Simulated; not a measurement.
**Si3N4: field gradients as cell or settings change**

More tests of how the quadrupolar parameters of Si3N4 respond to changes of cell, atoms or settings. The cell is an entry of the Crystallography Open Database (COD). Its positions were relaxed in an earlier run. Planned: z stretched by -1 %, ions relaxed; z stretched by +1 %, ions relaxed; z stretched by +2 %, ions relaxed; z stretched by +3 %, ions relaxed.

Program: an electronic-structure code. Level of theory: DFT, PBE, plane-wave PAW, default files, scalar-relativistic, frozen cores. These are calculated values, not measurements.

2 further runs of the same task are left out: 2 that didn't finish.

## 1. The structure to begin with

It takes space group I-43d (No. 220, cubic). The conventional cell has a = 6.475 Å, b = 6.475 Å, c = 6.475 Å, α = 90.00°, β = 90.00°, γ = 90.00°. Si (site symmetry -4) has 4 N at 1.75 Å as nearest neighbours. N (site symmetry 3) is surrounded by 3 Si at 1.75 Å.

Coordinates:

```cif
data_structure
_symmetry_space_group_name_H-M 'P 1'
_symmetry_Int_Tables_number 1
_cell_length_a 5.6073
_cell_length_b 5.6073
_cell_length_c 5.6073
_cell_angle_alpha 109.471
_cell_angle_beta 109.471
_cell_angle_gamma 109.471
_cell_volume 135.72
loop_
_atom_site_label
_atom_site_type_symbol
_atom_site_fract_x
_atom_site_fract_y
_atom_site_fract_z
_atom_site_occupancy
Si1 Si 0.25000 0.12500 0.87500 1
Si2 Si 0.87500 0.25000 0.12500 1
Si3 Si 0.75000 0.37500 0.62500 1
Si4 Si 0.62500 0.75000 0.37500 1
Si5 Si 0.12500 0.87500 0.25000 1
Si6 Si 0.37500 0.62500 0.75000 1
N1 N 0.56280 0.56280 0.56280 1
N2 N 0.43720 0.50000 0.00000 1
N3 N 0.50000 0.00000 0.93720 1
N4 N 0.00000 0.43720 0.50000 1
N5 N 0.93720 0.50000 0.00000 1
N6 N 0.06280 0.06280 0.06280 1
N7 N 0.00000 0.93720 0.50000 1
N8 N 0.50000 0.00000 0.43720 1
```

The earlier run gave: gap on the mesh 4.07 eV, largest force 0.021 eV/Å, pressure 1.9 GPa.

Like atoms gathered into sites:

```tsv
site	atoms	first shell	V_zz (10²¹ V/m²)	η	C_Q (MHz)
Si	1, 2, 3, 4, …	4 N at 1.75 Å	-0.077	0.00	–
N	7, 8, 9, 10, …	3 Si at 1.75 Å	-5.98	0.00	-2.96 (¹⁴N)
```

C_Q = eQV_zz/h, which is 24.18 MHz for Q = 1 b and V_zz = 10²¹ V/m²; η = (V_xx − V_yy)/V_zz. Quadrupole moments are those of Pyykkö's year-2017 table. A dash under C_Q marks elements without a common quadrupolar isotope.

## 2. Z stretched by -1 %, ions relaxed

The input, input.yaml:

```yaml
crystal:
  lattice:
    - [-3.23735, 3.23735, 3.2049765]
    - [3.23735, -3.23735, 3.2049765]
    - [3.23735, 3.23735, -3.2049765]
  atoms:
    - { symbol: Si, position: [0.25, 0.125, 0.875] }
    - { symbol: Si, position: [0.875, 0.25, 0.125] }
    - { symbol: Si, position: [0.75, 0.375, 0.625] }
    - { symbol: Si, position: [0.625, 0.75, 0.375] }
    - { symbol: Si, position: [0.125, 0.875, 0.25] }
    - { symbol: Si, position: [0.375, 0.625, 0.75] }
    - { symbol: "N", position: [0.5628, 0.5628, 0.5628] }
    - { symbol: "N", position: [0.4372, 0.5, 0.0] }
    - { symbol: "N", position: [0.5, 0.0, 0.9372] }
    - { symbol: "N", position: [0.0, 0.4372, 0.5] }
    - { symbol: "N", position: [0.9372, 0.5, 0.0] }
    - { symbol: "N", position: [0.0628, 0.0628, 0.0628] }
    - { symbol: "N", position: [0.0, 0.9372, 0.5] }
    - { symbol: "N", position: [0.5, 0.0, 0.4372] }
kpoints:
  mp_grid: { grid: [6, 6, 6] }
scf:
  occupations: { method: fermi_dirac, width: 0.02 }
hamiltonian:
  xc: pbe
  pseudopotentials: { kind: paw, frozen_core: stored }
output:
  forces: true
  stress: true
  populations: true
  efg: { quadrupole_moments_barn: { "N": 0.02044 } }
  write_density: true
  write_potential: true
  elf: true
  volumetric_format: npy
relax:
  f_tol: 0.02
  max_steps: 60
```

Launch:

```
$ dft run input.yaml --threads 4 --pin off --max-ram 8192MiB --backend cpu --events-out ev --progress --plain --runs-dir out
```

What it wrote:

```text
Warning: output.stress: scf.convergence.dr2_threshold = 1e-7 eV (the SCF's general default) is looser than the 1.4e-9 eV advised for a printed stress (1e-10 eV for each atom of the cell: 14). What an SCF threshold leaves in a stress goes as its square root, and in the free energy as the threshold itself, and one threshold admits the most on a small cell: of the crystals measured, under no hybrid functional and no lock of the moments, on runs that ended without the residual-converged pass, on stresses that held no estimate of that error, the worst erred by over 100 MPa in a component at 1e-7 eV an atom and by under 5 at 1e-10. Every solve of this run answers to scf.convergence.dr2_threshold, and the tensor of one is reported: a single SCF on the reported geometry and on this run's grids (its basis.xc_grid and basis.ecutrho_ratio typed), with scf.convergence.dr2_threshold at 1.4e-9 eV or tighter, prints it and tightens no other solve. Else set scf.convergence.dr2_threshold to 1.4e-9 eV or tighter. The threshold is an SCF's pass mark: one that does not reach it within its budget of iterations ends unconverged, or closes short of it on a stop that the run arms, and scf.convergence.dr2_threshold's page says what that costs each kind of run
Warning: RAYON_NUM_THREADS=4 ignored (pool sized by the plan → 4); use --threads N
Engine: dft, x86_64-unknown-linux-gnu
Pseudopotentials: kind: paw
Pseudopotential: Si, paw, valence charge 4, recommended cutoff 420 eV (normal), Si.paw
Pseudopotential: N, paw, valence charge 5, recommended cutoff 420 eV (normal), N.paw
Functional definition: PBE
  parameter kappa = 0.804
  parameter beta = 0.06672455060314922
  exchange = pbe_x(kappa = kappa, mu = beta*pi^2/3)
  correlation = pbe_c(beta = beta)
Crystal: 14 atoms, lattice volume = 134.358 Å³
Basis set: ecut = 420 eV, 2635 PW (Γ), exchange–correlation on 80×80×80 points (8 copies of the dense FFT grid, shifted against one another)
Bands: 46, of which v1, the nominal top of the filled ones, is band 32 counted from 1 (31 counted from 0)
Symmetry: 8 space group operations
Space group: I-42d (ITA 122), of the structure as read, at distance tolerance 5.1e-5 Å
k-points: 30 of 216 (time reversal used)
Non-local potential: Si, projectors of the file, l = 0: 2, l = 1: 2, l = 2: 2
Non-local potential: N, projectors of the file, l = 0: 2, l = 1: 2, l = 2: 1
PAW form: soft (Blöchl's): semilocal exchange-correlation on the pseudo side does not see the compensation charge
PAW one-centre angular grid: Si, 110 points (default); XC on 64 Gauss nodes
PAW one-centre angular grid: N, 110 points (default); XC on 64 Gauss nodes
Initial density: superposition of atomic densities (neutral atoms: chi_scale 0, normalization atom), corrected by the library's trained network
Initial wavefunctions: pseudopotential atomic-orbital guess
Functional: x = pbe(κ = 0.804, μ = 0.2195149727645171), c = pbe(β = 0.06672455060314922)
SCF iter   1: F=—  HF=-6900.374392 eV  |F-HF|=—  |Δ(HF+E_count)|=         —  Δρ=2.45e-3  dr2=3.74e-3  ethr=1.77e-3  ⟨swp⟩=6.5  Hψ=6520  notcnv=0  defer=67
preconditioner: auto → Resta (q_TF=auto, 2.411 Å⁻¹)  ε∞=4.3  [insulator: Δε(μ)=4.092 eV  Ē_g=14.189 eV  σ=0.020 eV  W_gap=1.00  n_scr=42 (ndim 8)  ℏωp=25.6 eV  f_vac=0.000  D(μ)=0.00/eV (n_scr^D=0)  ε∞_Penn≈4.3]
SCF iter   2: F=—  HF=-6900.376384 eV  |F-HF|=—  |Δ(HF+E_count)|=   1.99e-3  Δρ=1.35e-3  dr2=9.33e-4  ethr=5.85e-6  ⟨swp⟩=2.0  Hψ=2514  notcnv=0  defer=208
SCF iter   3: F=—  HF=-6900.376870 eV  |F-HF|=—  |Δ(HF+E_count)|=   4.87e-4  Δρ=2.28e-4  dr2=3.57e-5  ethr=1.46e-6  ⟨swp⟩=2.8  Hψ=2176  notcnv=0  defer=208
iter 4 did not close the SCF: its close was put off for the readings that it lacked (scf_convergence_deferred on its scf_iter line)
SCF iter   4: F=-6900.376891 eV  HF=-6900.376891 eV  |F-HF|=7.83e-7  |Δ(HF+E_count)|=   2.02e-5  Δρ=5.60e-5  dr2=1.59e-6  ethr=5.59e-8  ⟨swp⟩=2.0  Hψ=2082  notcnv=0  defer=208
iter 5 did not close the SCF: its close was put off for the readings that it lacked (scf_convergence_deferred on its scf_iter line)
SCF iter   5: F=-6900.376891 eV  HF=-6900.376892 eV  |F-HF|=1.08e-7  |Δ(HF+E_count)|=   9.65e-7  Δρ=1.47e-5  dr2=1.91e-7  ethr=2.49e-9  ⟨swp⟩=2.0  Hψ=2117  notcnv=0  defer=208
SCF iter   6: F=-6900.376891 eV  HF=-6900.376891 eV  |F-HF|=3.39e-9  |Δ(HF+E_count)|=   3.32e-8  Δρ=2.49e-6  dr2=4.51e-9  ethr=2.99e-10  ⟨swp⟩=6.0  Hψ=8050  notcnv=0
SCF 1 converged in 6 iterations: F = -6900.376891 eV  dr2 = 4.51e-9
relax step   1: F+E_penalty+E_count = -6900.37689149 eV  Δ(F+E_penalty+E_count) = +0.000e0 eV  max|allowed force component| = 1.757e-1 eV/Å  Δτ_max = 0.0000 Å  (6 SCF iters, dr2 threshold 1.00e-5 eV, accepted)
[... 8 lines left out ...]
relax step   2: F+E_penalty+E_count = -6900.37944501 eV  Δ(F+E_penalty+E_count) = -2.554e-3 eV  max|allowed force component| = 1.298e-1 eV/Å  Δτ_max = 0.0032 Å  (3 SCF iters, dr2 threshold 1.93e-6 eV, accepted)
[... 6 lines left out ...]
relax step   3: F+E_penalty+E_count = -6900.38172940 eV  Δ(F+E_penalty+E_count) = -2.284e-3 eV  max|allowed force component| = 8.823e-3 eV/Å  Δτ_max = 0.0066 Å  (4 SCF iters, dr2 threshold 1.05e-6 eV, accepted)
[... 5 lines left out ...]
relax step   4: F+E_penalty+E_count = -6900.38172953 eV  Δ(F+E_penalty+E_count) = -1.272e-7 eV  max|allowed force component| = 8.808e-3 eV/Å  Δτ_max = 0.0000 Å  (2 SCF iters, accepted)
NSCF: frozen V_eff on 30 k-points
the band table was solved once a step of the walk had ended and its energy, with any forces and stress, was formed, with the checks that follow a solve (7529 applications of the Hamiltonian). They found nothing against the state; the energy, forces and stress were not computed again (output.eigenvalues in the input reference)
SCF converged after 2 iterations
Free energy (F): -6900.381730 eV
Harris-Foulkes:  -6900.381730 eV  (|F-HF|=1.76e-8)
Internal energy: -6900.381730 eV  (E = F + TS)
E sigma→0 (E₀):  -6900.381730 eV
Fermi energy:    11.539361 eV
--- Per-component energies (eV) ---
  E_band       = 145.751082
  E_kinetic    = 1352.681934
  E_local      = -1743.737501  (includes V_loc(G=0)·N_el)
  E_nonlocal   = 509.239439
  E_hartree    = 557.183027
  E_xc         = -827.526944
  E_vxc        = -913.014802  (∫ρ·V_xc dr)
  E_paw        = -4100.178005  (= ΣΔE_a)
  E_vpaw       = -173.785108  (= ΣTr[D̂ρ^β])
  E_aug_tail   = 0.000828  (compensation charges beyond the density's cutoff)
  E_ewald      = -2648.044507
  E_smearing   = -0.000000  (= −TS)
  E_closure    = 0.000000  (closes the sum)
  Σ components = -6900.381730   (vs F -6900.381730, Δ=0.00e0)
--- Forces (eV/Å), atoms counted from 1 ---
  atom   1  Si    -0.00880834     0.00000000     0.00000000
  atom   2  Si     0.00000000     0.00880834    -0.00000000
  atom   3  Si     0.00880834     0.00000000    -0.00000000
  atom   4  Si     0.00000000    -0.00880834     0.00000000
  atom   5  Si    -0.00000000    -0.00000000    -0.00000000
  atom   6  Si    -0.00000000    -0.00000000     0.00000000
  atom   7  N      0.00780835     0.00051735    -0.00467992
  atom   8  N      0.00051735    -0.00780835     0.00467992
  atom   9  N     -0.00780835    -0.00051735    -0.00467992
  atom  10  N     -0.00051735     0.00780835     0.00467992
  atom  11  N      0.00780835    -0.00051735     0.00467992
  atom  12  N      0.00051735     0.00780835    -0.00467992
  atom  13  N     -0.00780835     0.00051735     0.00467992
  atom  14  N     -0.00051735    -0.00780835    -0.00467992
  max |Σ_I F_I| component: 3.05e-16 eV/Å
--- Stress (GPa, compression-positive) ---
        3.873142       0.000000       0.000000
        0.000000       3.873142      -0.000000
        0.000000      -0.000000       5.651028
  P = ⅓ Tr σ = 4.4658 GPa (44.658 kbar)
--- PAW observables at the nuclei: V_zz in 10²¹ V/m², potentials from the cell's mean, atoms counted from 1 ---
  atom   1  Si V_zz =    -0.093576   η = 0.2461   by run symmetry: allowed
            electrostatic potential = -1361.105696 V   contact ρ = none
  atom   2  Si V_zz =    -0.093576   η = 0.2461   by run symmetry: allowed
            electrostatic potential = -1361.105696 V   contact ρ = none
  atom   3  Si V_zz =    -0.093576   η = 0.2461   by run symmetry: allowed
            electrostatic potential = -1361.105696 V   contact ρ = none
  atom   4  Si V_zz =    -0.093576   η = 0.2461   by run symmetry: allowed
            electrostatic potential = -1361.105696 V   contact ρ = none
  atom   5  Si V_zz =    +0.157672   η = 0.0000   by run symmetry: allowed
            electrostatic potential = -1361.114939 V   contact ρ = none
  atom   6  Si V_zz =    +0.157672   η = 0.0000   by run symmetry: allowed
            electrostatic potential = -1361.114939 V   contact ρ = none
  atom   7  N  V_zz =    -5.896164   η = 0.0259   by run symmetry: allowed   C_q = -2.9141 MHz
            electrostatic potential = -517.454518 V   contact ρ = none
  atom   8  N  V_zz =    -5.896164   η = 0.0259   by run symmetry: allowed   C_q = -2.9141 MHz
            electrostatic potential = -517.454518 V   contact ρ = none
  atom   9  N  V_zz =    -5.896164   η = 0.0259   by run symmetry: allowed   C_q = -2.9141 MHz
            electrostatic potential = -517.454518 V   contact ρ = none
  atom  10  N  V_zz =    -5.896164   η = 0.0259   by run symmetry: allowed   C_q = -2.9141 MHz
            electrostatic potential = -517.454518 V   contact ρ = none
  atom  11  N  V_zz =    -5.896164   η = 0.0259   by run symmetry: allowed   C_q = -2.9141 MHz
            electrostatic potential = -517.454518 V   contact ρ = none
  atom  12  N  V_zz =    -5.896164   η = 0.0259   by run symmetry: allowed   C_q = -2.9141 MHz
            electrostatic potential = -517.454518 V   contact ρ = none
  atom  13  N  V_zz =    -5.896164   η = 0.0259   by run symmetry: allowed   C_q = -2.9141 MHz
            electrostatic potential = -517.454518 V   contact ρ = none
  atom  14  N  V_zz =    -5.896164   η = 0.0259   by run symmetry: allowed   C_q = -2.9141 MHz
            electrostatic potential = -517.454518 V   contact ρ = none
--- Band table (eV; the first three rows and the last of 30) ---
  k-point 0: bands = ["-8.7906", "-5.8855", "-5.8855", "-5.8712", "-5.3689", "-5.3689", "-5.3507", "-4.6700", "-0.3764", "-0.3352", "0.7359", "0.7401", "0.7401", "3.7588", "3.7588", "3.8583", "4.1437", "5.4262", "5.4689", "5.4695", "5.4771", "5.4771", "6.5543", "6.5543", "6.6012", "7.5131", "7.5330", "7.5330", "9.3014", "9.3014", "9.3185", "9.4087", "14.0512", "14.1082", "14.1758", "14.2013", "14.2013", "14.2591", "15.3661", "15.3990", "15.3990", "17.2115", "17.2115", "17.3124", "18.0759", "18.1800"]
[... 3 lines left out ...]
--- Relaxed structure (4 steps of the walk, 4 accepted, 0 SCFs on fresh bases) ---
  F+E_penalty+E_count = -6900.38172953 eV   max|allowed force component| = 8.808e-3 eV/Å
  atoms:
    - { symbol: Si, position: [0.24999999999999994, 0.1245796095053967, 0.8745796095053968] }
    - { symbol: Si, position: [0.8754203904946034, 0.25000000000000006, 0.1254203904946033] }
    - { symbol: Si, position: [0.75, 0.37542039049460324, 0.6254203904946033] }
    - { symbol: Si, position: [0.6245796095053967, 0.75, 0.3745796095053967] }
    - { symbol: Si, position: [0.125, 0.875, 0.24999999999999994] }
    - { symbol: Si, position: [0.3750000000000001, 0.625, 0.75] }
    - { symbol: N, position: [0.5613156431130297, 0.5607318068864722, 0.5615335205236911] }
    - { symbol: N, position: [0.43926819311352794, 0.500801713637219, 0.0005838362265575929] }
    - { symbol: N, position: [0.4991982863627811, -0.00021787741066137123, 0.9384664794763091] }
    - { symbol: N, position: [0.00021787741066136082, 0.4386843568869703, 0.49941616377344245] }
    - { symbol: N, position: [0.9386843568869706, 0.5002178774106616, -0.0005838362265576102] }
    - { symbol: N, position: [0.06073180688647211, 0.0613156431130297, 0.06153352052369104] }
    - { symbol: N, position: [0.0008017136372189815, 0.9392681931135282, 0.5005838362265578] }
    - { symbol: N, position: [0.49978212258933863, -0.0008017136372189537, 0.4384664794763089] }
--- Löwdin populations: 14 sites ---
  site symbol       q [e]
     0     Si      2.5842
     1     Si      2.5842
     2     Si      2.5842
     3     Si      2.5842
     4     Si      2.5832
     5     Si      2.5832
     6      N      5.9520
     7      N      5.9520
     8      N      5.9520
     9      N      5.9520
    10      N      5.9520
    11      N      5.9520
    12      N      5.9520
    13      N      5.9520
  spilling = 0.013755 (of n_electrons = 64.000000)
```

Run time: 12 s. Hardware: 4 threads of Intel Xeon Platinum 8488C (Sapphire Rapids), shared host; peak memory 0.63 GiB.

Step by step:

| step | energy change (eV) | largest force component (eV/Å) |
| --- | --- | --- |
| 1 | 0.0000 | 0.176 |
| 2 | -0.0026 | 0.130 |
| 3 | -0.0048 | 0.009 |
| 4 | -0.0048 | 0.009 |

Atom 11 and its like (N) moved farthest, 0.010 Å; the mean move was 0.006 Å.

The run ends with gap on the mesh 4.11 eV, largest force 0.009 eV/Å, pressure 4.5 GPa.

Site by site (atoms counted from 1):

| site | atoms | first shell | V_zz (10²¹ V/m²) | η | C_Q (MHz) |
| --- | --- | --- | --- | --- | --- |
| Si1 | 1, 2, 3, 4 | 4 N at 1.75 Å | -0.094 | 0.25 | – |
| Si5 | 5, 6 | 4 N at 1.75 Å | 0.16 | 0.00 | – |
| N | 7, 8, 9, 10, … | 3 Si at 1.75 Å | -5.90 | 0.03 | -2.91 (¹⁴N) |

Direction of the V_zz axis (Cartesian unit vector):

| site | atom | x | y | z |
| --- | --- | --- | --- | --- |
| Si1 | 1 | 1.00 | 0.00 | 0.00 |
| Si5 | 5 | 0.00 | 0.00 | 1.00 |
| N | 7 | 0.57 | 0.58 | 0.59 |

Axes a, b and c in the maps are those of this run's conventional cell (a, b, c = 6.475, 6.475, 6.410 Å).

Density in a lattice plane of the grid's cell (edges 6.47 and 6.41 Å, at 0.000 of the third edge), which holds Si.

Values in e/Å³, 12 rows by 12 columns:
```
0.86 0.75 0.34 0.24 0.63 2.14 2.77 0.95 0.24 0.10 0.10 0.29
0.14 0.13 0.10 0.10 0.19 0.48 0.84 0.54 0.24 0.24 0.13 0.10
0.06 0.05 0.05 0.06 0.08 0.17 0.35 0.12 0.12 0.34 0.16 0.07
0.14 0.13 0.10 0.10 0.19 0.48 0.84 0.54 0.24 0.24 0.12 0.10
0.86 0.75 0.34 0.24 0.63 2.15 2.77 0.95 0.24 0.10 0.10 0.29
3.50 2.79 0.84 0.34 0.84 2.79 3.50 0.83 0.14 0.06 0.14 0.83
2.77 2.15 0.63 0.24 0.34 0.75 0.86 0.29 0.10 0.10 0.24 0.95
0.84 0.48 0.19 0.10 0.10 0.13 0.14 0.10 0.12 0.24 0.24 0.54
0.35 0.17 0.08 0.06 0.05 0.05 0.06 0.07 0.16 0.34 0.12 0.12
0.84 0.48 0.19 0.10 0.10 0.13 0.14 0.10 0.13 0.24 0.24 0.54
2.77 2.15 0.63 0.24 0.34 0.75 0.86 0.29 0.10 0.10 0.24 0.95
3.50 2.79 0.84 0.34 0.84 2.79 3.50 0.83 0.14 0.06 0.14 0.83
```
Columns run along the first of these edges and rows up along the second, over one cell in 12 and 12 even steps from the bottom left corner. Atoms in the plane (fractional): Si at (0.87, 0.25), Si at (0.63, 0.75).

ELF in the same plane.

Values, 12 rows by 12 columns:
```
0.80 0.73 0.49 0.25 0.79 0.73 0.68 0.85 0.37 0.09 0.07 0.51
0.28 0.22 0.09 0.09 0.31 0.61 0.82 0.63 0.14 0.25 0.09 0.07
0.03 0.03 0.03 0.03 0.04 0.13 0.27 0.20 0.20 0.27 0.13 0.04
0.28 0.22 0.09 0.09 0.31 0.61 0.82 0.64 0.14 0.25 0.09 0.07
0.81 0.73 0.49 0.25 0.79 0.73 0.68 0.85 0.37 0.09 0.07 0.50
0.54 0.67 0.82 0.27 0.82 0.67 0.54 0.80 0.26 0.03 0.26 0.80
0.68 0.73 0.79 0.25 0.49 0.73 0.80 0.50 0.06 0.09 0.37 0.85
0.82 0.61 0.31 0.09 0.09 0.22 0.28 0.07 0.09 0.25 0.14 0.63
0.27 0.13 0.04 0.03 0.03 0.03 0.03 0.04 0.13 0.27 0.21 0.20
0.82 0.61 0.31 0.09 0.09 0.22 0.28 0.07 0.09 0.25 0.14 0.63
0.68 0.73 0.79 0.25 0.49 0.73 0.81 0.51 0.07 0.09 0.37 0.85
0.56 0.67 0.82 0.27 0.82 0.67 0.54 0.80 0.26 0.03 0.26 0.80
```
Columns run along the first of these edges and rows up along the second, over one cell in 12 and 12 even steps from the bottom left corner. Atoms in the plane (fractional): Si at (0.87, 0.25), Si at (0.63, 0.75).

Both are smooth fields of the valence electrons: close to the nuclei they are not physical.

Maxima of ELF outside the ion cores: 0.89 on the N–Si line, 0.9 Å from N; 0.84 beside N, off the lines to its neighbours, 0.7 Å from N.

(Part 1 of 4 ends here.)
